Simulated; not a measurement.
# InSnTe2: energies, forces and stress near the listed structure

A set of self-consistent runs on InSnTe2 under further strains and shifts, swapped elements, to map its energy surface near the listed cell.

Computed with an electronic-structure code (DFT PBE, scalar-relativistic, plane waves, PAW, unless a step's input says otherwise).

## 1. The structure to begin with

It takes space group R-3m (No. 166, trigonal). Conventional cell: a = 4.465 Å, b = 4.465 Å, c = 21.685 Å, α = 90.00°, β = 90.00°, γ = 120.00°. Around In (site symmetry -3m) lie 6 Te at 3.14 Å. Sn (site symmetry -3m) has 6 Te at 3.16 Å as nearest neighbours. Te (site symmetry 3m) is surrounded by 3 In at 3.14 Å and 3 Sn at 3.16 Å.

As a file:

```cif
data_structure
_symmetry_space_group_name_H-M 'R-3m:H'
_symmetry_Int_Tables_number 166
_cell_length_a 4.4649
_cell_length_b 4.4649
_cell_length_c 21.6850
_cell_angle_alpha 90.000
_cell_angle_beta 90.000
_cell_angle_gamma 120.000
_cell_volume 374.37
loop_
_atom_site_label
_atom_site_type_symbol
_atom_site_symmetry_multiplicity
_atom_site_Wyckoff_symbol
_atom_site_fract_x
_atom_site_fract_y
_atom_site_fract_z
_atom_site_occupancy
In1 In 3 a 0.00000 0.00000 0.00000 1
Sn1 Sn 3 b 0.66667 0.33333 0.83333 1
Te1 Te 6 c 0.00000 0.00000 0.74912 1
```

The structure comes from the Materials Project (structure only).

## 2. Substitution of an element, cell strained: In → Al, first probe

Against the listed cell: Al takes all sites of In, and lengths are scaled by 0.977 as a first guess of the size; strain xx, yy, zz, yz, xz, xy = -4.4, -4.4, -2.9, +0.0, +0.0, +0.0 %; atoms moved by 0.15 Å root mean square, at most 0.21 Å.

File input.yaml:

```yaml
crystal:
  lattice:
    - [2.0855546576, 1.204095543, 6.858745763]
    - [-2.0855546576, 1.204095543, 6.858745763]
    - [0.0, -2.408191086, 6.858745763]
  atoms:
    - { symbol: Al, position: [0.0, 0.0, 0.0] }
    - { symbol: Sn, position: [0.5, 0.5, 0.5] }
    - { symbol: Te, position: [0.7393403677, 0.7393403677, 0.7393403677] }
    - { symbol: Te, position: [0.2606596323, 0.2606596323, 0.2606596323] }
basis:
  ecutwfc: 420
kpoints:
  mp_grid: { grid: [6, 6, 6] }
hamiltonian:
  xc: pbe
scf:
  occupations: { method: gaussian, width: 0.1 }
output:
  forces: true
  stress: true
  eigenvalues: true
```

Command:

```bash
> dft run input.yaml --threads 1 --pin off --max-ram 1331MiB --backend cpu --events-out ev --progress --plain --runs-dir out
```

The log of the run:

```text
Warning: RAYON_NUM_THREADS=1 ignored (pool sized by the plan → 1); use --threads N
basis.fft_grid_basis auto: the FFT boxes are laid along the combinations [[1, 0, -1], [0, 1, -1], [0, 0, 1]] of the cell's own vectors, 4.171, 4.171 and 7.269 Å long. The dense box has 30×30×50 points. Along the cell's own vectors, as sized, it would have 50×50×50, 2.78 times as many. Of the 12 symmetry operations that the crystal satisfies within crystal.symmetry.tolerance (time reversal apart; of a slab, those that keep its plane) the dense box along the cell's own vectors carries 12, and the one as laid loses 8 of those. basis.fft_grid_basis: typed keeps the cell's own vectors: state it where this run's energies or levels are differenced outside the engine with another run's, or held beside a run that keeps those vectors.
Engine: dft, aarch64-unknown-linux-gnu
Pseudopotentials: kind: paw
Pseudopotential: Al, paw, valence charge 3, recommended cutoff 420 eV (normal), Al.paw
Pseudopotential: Sn, paw, valence charge 14, recommended cutoff 420 eV (normal), Sn.paw
Pseudopotential: Te, paw, valence charge 16, recommended cutoff 420 eV (normal), Te.paw
Functional definition: PBE
  parameter kappa = 0.804
  parameter beta = 0.06672455060314922
  exchange = pbe_x(kappa = kappa, mu = beta*pi^2/3)
  correlation = pbe_c(beta = beta)
Crystal: 4 atoms, lattice volume = 103.342 Å³
Basis set: ecut = 420 eV, 1973 PW (Γ), FFT grids on a1−a3, a2−a3, a3, exchange–correlation on 60×60×100 points (8 copies of the dense FFT grid, shifted against one another)
Bands: 30, of which v1, the nominal top of the filled ones, is band 25 counted from 1 (24 counted from 0)
Symmetry: 12 space group operations
Space group: R-3m (ITA 166), of the structure as read, at distance tolerance 4.7e-5 Å
k-points: 32 of 216
Non-local potential: Al, projectors of the file, l = 0: 2, l = 1: 2, l = 2: 1
Non-local potential: Sn, projectors of the file, l = 0: 2, l = 1: 2, l = 2: 2, l = 3: 2
Non-local potential: Te, projectors of the file, l = 0: 2, l = 1: 2, l = 2: 2, l = 3: 2
PAW form: soft (Blöchl's): semilocal exchange-correlation on the pseudo side does not see the compensation charge
PAW one-centre angular grid: Al, 110 points (default); XC on 64 Gauss nodes
PAW one-centre angular grid: Sn, 590 points (default); XC on 64 Gauss nodes
PAW one-centre angular grid: Te, 590 points (default); XC on 64 Gauss nodes
Initial density: superposition of atomic densities (neutral atoms: chi_scale 0, normalization atom), corrected by the library's trained network
Initial wavefunctions: pseudopotential atomic-orbital guess
Functional: x = pbe(κ = 0.804, μ = 0.2195149727645171), c = pbe(β = 0.06672455060314922)
SCF iter   1: F=—  HF=-20522.318258 eV  |F-HF|=—  |Δ(HF+E_count)|=         —  Δρ=1.75e-3  dr2=8.36e-3  ethr=1.77e-3  ⟨swp⟩=7.1  Hψ=4448  notcnv=0
preconditioner: auto → Kerker (q_TF=auto, 2.409 Å⁻¹)  [metal: Δε(μ)=0.050 eV  Ē_g=8.439 eV  σ=0.100 eV  W_gap=0.27  n_scr=28 (ndim 8)  ℏωp=15.9 eV  f_vac=0.000  D(μ)=2.93/eV (n_scr^D=22)]
SCF iter   2: F=—  HF=-20522.315712 eV  |F-HF|=—  |Δ(HF+E_count)|=   2.55e-3  Δρ=1.02e-3  dr2=3.14e-3  ethr=1.71e-5  ⟨swp⟩=2.5  Hψ=2029  notcnv=0
SCF iter   3: F=—  HF=-20522.315309 eV  |F-HF|=—  |Δ(HF+E_count)|=   4.03e-4  Δρ=4.80e-4  dr2=3.84e-4  ethr=6.42e-6  ⟨swp⟩=2.0  Hψ=1384  notcnv=0
SCF iter   4: F=—  HF=-20522.315154 eV  |F-HF|=—  |Δ(HF+E_count)|=   1.54e-4  Δρ=2.37e-4  dr2=6.93e-5  ethr=7.83e-7  ⟨swp⟩=2.9  Hψ=1719  notcnv=0
SCF iter   5: F=—  HF=-20522.315123 eV  |F-HF|=—  |Δ(HF+E_count)|=   3.13e-5  Δρ=4.89e-5  dr2=2.62e-6  ethr=1.42e-7  ⟨swp⟩=2.0  Hψ=1705  notcnv=0
SCF iter   6: F=—  HF=-20522.315123 eV  |F-HF|=—  |Δ(HF+E_count)|=   6.16e-7  Δρ=2.18e-5  dr2=4.88e-7  ethr=5.34e-9  ⟨swp⟩=2.0  Hψ=1380  notcnv=0
SCF iter   7: F=-20522.315122 eV  HF=-20522.315122 eV  |F-HF|=7.89e-9  |Δ(HF+E_count)|=   1.74e-7  Δρ=3.41e-6  dr2=2.89e-8  ethr=2.04e-10  ⟨swp⟩=10.1  Hψ=4812  notcnv=0
SCF 1 converged in 7 iterations: F = -20522.315122 eV  dr2 = 2.89e-8
SCF converged after 7 iterations
Free energy (F): -20522.315122 eV
Harris-Foulkes:  -20522.315122 eV  (|F-HF|=7.89e-9)
Internal energy: -20522.300145 eV  (E = F + TS)
E sigma→0 (E₀):  -20522.307633 eV
Entropy (-TS):   -0.014978 eV (-3.744 meV/atom)
Fermi energy:    10.684818 eV
--- Per-component energies (eV) ---
  E_band       = -552.220269
  E_kinetic    = 572.783818
  E_local      = -3397.902509  (includes V_loc(G=0)·N_el)
  E_nonlocal   = -641.962544
  E_hartree    = 2183.240799
  E_xc         = -673.286357
  E_vxc        = -336.292171  (∫ρ·V_xc dr)
  E_paw        = -13926.189534  (= ΣΔE_a)
  E_vpaw       = -1115.331825  (= ΣTr[D̂ρ^β])
  E_aug_tail   = -0.000385  (compensation charges beyond the density's cutoff)
  E_ewald      = -4638.983433
  E_smearing   = -0.014978  (= −TS)
  E_closure    = 0.000000  (closes the sum)
  Σ components = -20522.315122   (vs F -20522.315122, Δ=0.00e0)
--- Forces (eV/Å), atoms counted from 1 ---
  atom   1  Al     0.00000000     0.00000000     0.00000000
  atom   2  Sn    -0.00000000     0.00000000     0.00000000
  atom   3  Te     0.00000000     0.00000000     0.18102143
  atom   4  Te     0.00000000    -0.00000000    -0.18102143
  max |Σ_I F_I| component: 8.33e-17 eV/Å
--- Stress (GPa, compression-positive) ---
        5.675520       0.000000       0.000000
        0.000000       5.675520       0.000000
       -0.000000       0.000000       6.975160
  P = ⅓ Tr σ = 6.1087 GPa (61.087 kbar)
--- Band table (eV; the first three rows and the last of 32) ---
  k-point 0: bands = ["-26.7054", "-26.7054", "-26.7043", "-26.7043", "-26.7020", "-26.7017", "-26.6981", "-26.6981", "-26.6958", "-26.6958", "-11.1949", "-11.1949", "-11.1838", "-11.1787", "-11.1787", "-2.9735", "-1.3016", "2.1239", "8.1645", "8.5683", "8.5763", "8.5763", "8.6929", "8.6929", "11.5108", "11.5768", "11.5768", "12.2831", "15.0744", "15.1578"]
  k-point 1: bands = ["-26.7057", "-26.7056", "-26.7044", "-26.7039", "-26.7018", "-26.7014", "-26.6979", "-26.6975", "-26.6960", "-26.6955", "-11.1985", "-11.1926", "-11.1821", "-11.1794", "-11.1770", "-2.7173", "-1.1747", "2.4274", "6.3087", "6.7089", "7.9932", "8.4518", "8.5584", "9.5820", "11.0925", "12.3224", "12.4687", "13.1009", "14.5538", "14.6541"]
  k-point 2: bands = ["-26.7062", "-26.7059", "-26.7046", "-26.7033", "-26.7016", "-26.7006", "-26.6973", "-26.6963", "-26.6963", "-26.6947", "-11.2067", "-11.1907", "-11.1844", "-11.1740", "-11.1710", "-2.0191", "-0.9517", "2.9571", "4.5253", "5.1988", "7.3550", "7.7540", "7.8809", "8.8753", "9.8595", "13.0394", "13.2142", "13.8000", "14.7582", "14.8173"]
  k-point 31: bands = ["-26.7051", "-26.7051", "-26.7045", "-26.7045", "-26.7020", "-26.7017", "-26.6980", "-26.6980", "-26.6960", "-26.6960", "-11.1949", "-11.1949", "-11.1837", "-11.1787", "-11.1787", "-2.5355", "-2.1262", "3.7942", "5.1199", "8.4131", "8.4131", "8.7793", "8.7793", "10.9886", "11.0887", "12.4915", "12.4915", "12.8205", "13.2394", "13.2394"]
```

Run time: 8.5 s. Hardware: 1 thread of an Arm CPU, shared host; peak memory 0.4 GiB.

## 3. One element swapped, cell strained: In → Al

Edit input.yaml of step 2 so:

```diff
@@ -13,3 +13,3 @@
 kpoints:
-  mp_grid: { grid: [6, 6, 6] }
+  mp_grid: { grid: [12, 12, 12] }
 hamiltonian:
```

Command:

```bash
> dft run input.yaml --threads 1 --pin off --max-ram 1331MiB --backend cpu --events-out ev --progress --plain --runs-dir out
```

The log of the run:

```text
Warning: RAYON_NUM_THREADS=1 ignored (pool sized by the plan → 1); use --threads N
basis.fft_grid_basis auto: the FFT boxes are laid along the combinations [[1, 0, -1], [0, 1, -1], [0, 0, 1]] of the cell's own vectors, 4.171, 4.171 and 7.269 Å long. The dense box has 30×30×50 points. Along the cell's own vectors, as sized, it would have 50×50×50, 2.78 times as many. Of the 12 symmetry operations that the crystal satisfies within crystal.symmetry.tolerance (time reversal apart; of a slab, those that keep its plane) the dense box along the cell's own vectors carries 12, and the one as laid loses 8 of those. basis.fft_grid_basis: typed keeps the cell's own vectors: state it where this run's energies or levels are differenced outside the engine with another run's, or held beside a run that keeps those vectors.
[... 10 set-up lines as earlier in the session ...]
Crystal: 4 atoms, lattice volume = 103.342 Å³
Basis set: ecut = 420 eV, 1973 PW (Γ), FFT grids on a1−a3, a2−a3, a3, exchange–correlation on 60×60×100 points (8 copies of the dense FFT grid, shifted against one another)
Bands: 30, of which v1, the nominal top of the filled ones, is band 25 counted from 1 (24 counted from 0)
[... 2 set-up lines as earlier in the session ...]
k-points: 189 of 1728
[... 10 set-up lines as earlier in the session ...]
SCF iter   1: F=—  HF=-20522.299069 eV  |F-HF|=—  |Δ(HF+E_count)|=         —  Δρ=1.57e-3  dr2=4.87e-3  ethr=1.77e-3  ⟨swp⟩=7.1  Hψ=26415  notcnv=0
preconditioner: auto → Kerker (q_TF=auto, 2.409 Å⁻¹)  [metal: Δε(μ)=0.011 eV  Ē_g=8.431 eV  σ=0.100 eV  W_gap=0.06  n_scr=28 (ndim 8)  ℏωp=15.9 eV  f_vac=0.000  D(μ)=1.69/eV (n_scr^D=2)]
SCF iter   2: F=—  HF=-20522.296945 eV  |F-HF|=—  |Δ(HF+E_count)|=   2.12e-3  Δρ=9.18e-4  dr2=1.77e-3  ethr=9.93e-6  ⟨swp⟩=2.0  Hψ=11732  notcnv=0
SCF iter   3: F=—  HF=-20522.296719 eV  |F-HF|=—  |Δ(HF+E_count)|=   2.26e-4  Δρ=3.73e-4  dr2=2.40e-4  ethr=3.60e-6  ⟨swp⟩=2.0  Hψ=8351  notcnv=0
SCF iter   4: F=—  HF=-20522.296653 eV  |F-HF|=—  |Δ(HF+E_count)|=   6.65e-5  Δρ=1.96e-4  dr2=4.09e-5  ethr=4.90e-7  ⟨swp⟩=2.3  Hψ=7877  notcnv=0
SCF iter   5: F=—  HF=-20522.296633 eV  |F-HF|=—  |Δ(HF+E_count)|=   1.97e-5  Δρ=2.24e-5  dr2=5.45e-7  ethr=8.35e-8  ⟨swp⟩=2.0  Hψ=10085  notcnv=0
SCF iter   6: F=—  HF=-20522.296633 eV  |F-HF|=—  |Δ(HF+E_count)|=   8.61e-8  Δρ=1.38e-5  dr2=1.22e-7  ethr=2.04e-10  ⟨swp⟩=10.5  Hψ=28885  notcnv=0
SCF iter   7: F=-20522.296633 eV  HF=-20522.296633 eV  |F-HF|=1.29e-8  |Δ(HF+E_count)|=   1.04e-7  Δρ=4.12e-6  dr2=1.41e-8  ethr=2.04e-10  ⟨swp⟩=4.1  Hψ=18349  notcnv=0
SCF 1 converged in 7 iterations: F = -20522.296633 eV  dr2 = 1.41e-8
SCF converged after 7 iterations
Free energy (F): -20522.296633 eV
Harris-Foulkes:  -20522.296633 eV  (|F-HF|=1.29e-8)
Internal energy: -20522.288170 eV  (E = F + TS)
E sigma→0 (E₀):  -20522.292401 eV
Entropy (-TS):   -0.008463 eV (-2.116 meV/atom)
Fermi energy:    10.699418 eV
--- Per-component energies (eV) ---
  E_band       = -552.084235
  E_kinetic    = 572.822267
  E_local      = -3398.034308  (includes V_loc(G=0)·N_el)
  E_nonlocal   = -641.969722
  E_hartree    = 2183.355062
  E_xc         = -673.305051
  E_vxc        = -336.315564  (∫ρ·V_xc dr)
  E_paw        = -13926.172601  (= ΣΔE_a)
  E_vpaw       = -1115.302760  (= ΣTr[D̂ρ^β])
  E_aug_tail   = -0.000385  (compensation charges beyond the density's cutoff)
  E_ewald      = -4638.983433
  E_smearing   = -0.008463  (= −TS)
  E_closure    = 0.000000  (closes the sum)
  Σ components = -20522.296633   (vs F -20522.296633, Δ=0.00e0)
--- Forces (eV/Å), atoms counted from 1 ---
  atom   1  Al     0.00000000     0.00000000     0.00000000
  atom   2  Sn     0.00000000     0.00000000     0.00000000
  atom   3  Te     0.00000000     0.00000000     0.12841986
  atom   4  Te     0.00000000    -0.00000000    -0.12841986
  max |Σ_I F_I| component: 5.26e-31 eV/Å
--- Stress (GPa, compression-positive) ---
        5.544391       0.000000      -0.000000
        0.000000       5.544391       0.000000
        0.000000       0.000000       7.245174
  P = ⅓ Tr σ = 6.1113 GPa (61.113 kbar)
--- Band table (eV; the first three rows and the last of 189) ---
  k-point 0: bands = ["-26.6954", "-26.6954", "-26.6947", "-26.6947", "-26.6912", "-26.6909", "-26.6893", "-26.6893", "-26.6866", "-26.6866", "-11.2095", "-11.2095", "-11.1918", "-11.1909", "-11.1909", "-2.9686", "-1.2958", "2.1216", "8.1657", "8.5725", "8.5823", "8.5823", "8.6974", "8.6974", "11.5127", "11.5741", "11.5741", "12.2869", "15.0764", "15.1582"]
  k-point 1: bands = ["-26.6955", "-26.6954", "-26.6947", "-26.6945", "-26.6912", "-26.6909", "-26.6892", "-26.6892", "-26.6866", "-26.6865", "-11.2103", "-11.2086", "-11.1916", "-11.1911", "-11.1908", "-2.9037", "-1.2620", "2.2009", "7.3308", "7.8226", "8.3691", "8.6654", "8.7185", "9.3974", "11.0196", "11.7944", "11.9645", "13.2298", "14.2686", "14.9035"]
  k-point 2: bands = ["-26.6957", "-26.6956", "-26.6946", "-26.6942", "-26.6911", "-26.6907", "-26.6890", "-26.6887", "-26.6868", "-26.6863", "-11.2125", "-11.2063", "-11.1932", "-11.1902", "-11.1891", "-2.7122", "-1.1688", "2.4247", "6.3116", "6.7135", "7.9999", "8.4539", "8.5613", "9.5843", "11.0937", "12.3201", "12.4684", "13.1028", "14.5559", "14.6564"]
  k-point 188: bands = ["-26.6951", "-26.6951", "-26.6948", "-26.6948", "-26.6912", "-26.6910", "-26.6892", "-26.6892", "-26.6868", "-26.6868", "-11.2095", "-11.2095", "-11.1917", "-11.1909", "-11.1909", "-2.5279", "-2.1245", "3.7911", "5.1245", "8.4182", "8.4182", "8.7845", "8.7845", "10.9916", "11.0891", "12.4839", "12.4839", "12.8270", "13.2456", "13.2456"]
```

It took 38 s on 1 thread of an Arm CPU, shared host; peak memory 0.65 GiB.

## 4. A distortion of lower symmetry

The change: strain xx, yy, zz, yz, xz, xy = +1.7, -0.6, -1.7, +0.9, -1.6, -2.0 %; atoms moved by 0.10 Å root mean square, at most 0.12 Å.

File input.yaml:

```yaml
crystal:
  lattice:
    - [2.1264208257, 1.3046191607, 7.0776559154]
    - [-2.4143433362, 1.393916391, 7.1506564012]
    - [-0.0666275853, -2.4938289522, 7.077654666]
  atoms:
    - { symbol: In, position: [-0.0061953766, 0.0, 0.0061953766] }
    - { symbol: Sn, position: [0.4728802136, 0.5, 0.5271197864] }
    - { symbol: Te, position: [0.7687835054, 0.7338096109, 0.7354683424] }
    - { symbol: Te, position: [0.2645316576, 0.2661903891, 0.2312164946] }
basis:
  ecutwfc: 420
kpoints:
  mp_grid: { grid: [10, 10, 10] }
hamiltonian:
  xc: pbe
scf:
  occupations: { method: gaussian, width: 0.1 }
output:
  forces: true
  stress: true
  eigenvalues: true
```

Command:

```bash
> dft run input.yaml --threads 1 --pin off --max-ram 1331MiB --backend cpu --events-out ev --progress --plain --runs-dir out
```

The log of the run:

```text
Warning: 1 symmetry operations that the atoms keep within the bar at which the run's group was sought (crystal.symmetry.tolerance 1.0e-5, or twice it) were not taken beside the 1 unitary ones that the detection took (of a slab, those that keep its plane). If the more symmetric cell is meant, write the vectors of crystal.lattice to more decimals, or, with the positions in fractional coordinates, give it by lengths and angles (which lays the cell in the standard orientation, to which the deck's other Cartesian keys then refer), with the lengths that are meant to be equal typed equal, the angles likewise, and each angle that the symmetry fixes typed at its exact value (of a frozen-density pass: in the run whose state it reads). The detection then takes those 1 too, where the atoms keep them as a group. The lattice (crystal.lattice as typed, or as saved on a frozen-density pass laid at its state's geometry) misses each of them by more than the tolerance, the farthest off changing a squared length by the fraction 1.0e-5. The run does not impose them: its cell is that one, or, where this deck is also told that its lattice was moved onto its group, that cell laid onto the operations that were taken. If the cell is strained on purpose, what lies past the tolerance is rightly left out.
Warning: RAYON_NUM_THREADS=1 ignored (pool sized by the plan → 1); use --threads N
basis.fft_grid_basis auto: the FFT boxes are laid along the combinations [[1, 0, -1], [0, 1, -1], [0, 0, 1]] of the cell's own vectors, 4.386, 4.542 and 7.504 Å long. The dense box has 30×32×54 points. Along the cell's own vectors, as sized, it would have 54×54×54, 3.04 times as many. basis.fft_grid_basis: typed keeps the cell's own vectors: state it where this run's energies or levels are differenced outside the engine with another run's, or held beside a run that keeps those vectors.
[... 2 set-up lines as earlier in the session ...]
Pseudopotential: In, paw, valence charge 13, recommended cutoff 420 eV (normal), In.paw
[... 7 set-up lines as earlier in the session ...]
Crystal: 4 atoms, lattice volume = 123.841 Å³
Basis set: ecut = 420 eV, 2439 PW (Γ), FFT grids on a1−a3, a2−a3, a3, exchange–correlation on 60×64×108 points (8 copies of the dense FFT grid, shifted against one another)
Bands: 36, of which v1, the nominal top of the filled ones, is band 30 counted from 1 (29 counted from 0)
Symmetry: 1 space group operations
Space group: P1 (ITA 1), of the structure as read, at distance tolerance 5.0e-5 Å
k-points: 504 of 1000 (time reversal used)
Non-local potential: In, projectors of the file, l = 0: 2, l = 1: 2, l = 2: 2, l = 3: 2
[... 3 set-up lines as earlier in the session ...]
PAW one-centre angular grid: In, 590 points (default); XC on 64 Gauss nodes
[... 5 set-up lines as earlier in the session ...]
SCF iter   1: F=—  HF=-25582.920228 eV  |F-HF|=—  |Δ(HF+E_count)|=         —  Δρ=1.49e-3  dr2=6.25e-3  ethr=1.77e-3  ⟨swp⟩=8.3  Hψ=74241  notcnv=0
preconditioner: auto → LDOS  [metal: Δε(μ)=0.005 eV  Ē_g=11.488 eV  σ=0.100 eV  W_gap=0.03  n_scr=28 (ndim 8)  ℏωp=18.0 eV  f_vac=0.011  D(μ)=2.20/eV (n_scr^D=16)  β→1.0]
iter 2 solved again at ethr=7.99e-7 eV; its pass at ethr=1.06e-5 eV (dr2=4.72e-4 eV) is discarded
SCF iter   2: F=—  HF=-25582.921095 eV  |F-HF|=—  |Δ(HF+E_count)|=   8.67e-4  Δρ=5.75e-4  dr2=4.68e-4  ethr=7.99e-7  ⟨swp⟩=3.3  Hψ=85134  notcnv=0  defer=9
preconditioner: auto → Kerker (q_TF=auto, 2.411 Å⁻¹)  [metal: Δε(μ)=0.004 eV  Ē_g=11.506 eV  σ=0.100 eV  W_gap=0.02  n_scr=28 (ndim 8)  ℏωp=18.0 eV  f_vac=0.010  D(μ)=2.21/eV (n_scr^D=16)  β→0.5]
SCF iter   3: F=—  HF=-25582.920992 eV  |F-HF|=—  |Δ(HF+E_count)|=   1.03e-4  Δρ=1.87e-4  dr2=6.24e-5  ethr=7.93e-7  ⟨swp⟩=3.1  Hψ=36657  notcnv=0  defer=7
Error: SIGTERM received: cancelled by the caller after 3 completed SCF iterations
```

It took 2.7 min on 1 thread of an Arm CPU, shared host.

Time ran out before the run ended; nothing from it is used below.

## 5. All points side by side

| step | case | energy (meV/atom) | pressure (GPa) | largest force (eV/Å) | gap on the mesh (eV) |
| --- | --- | --- | --- | --- | --- |
| 3 | one element swapped, cell strained: In → Al | n/a | 6.1 | 0.13 | 0.00 |
| 4 | a distortion of lower symmetry | timeout |  |  |  |

Other atoms or functionals have another zero of energy (n/a). A gap of 0.00 means none on the mesh at this level.

**Reading.** The runs treat Te without spin-orbit coupling.
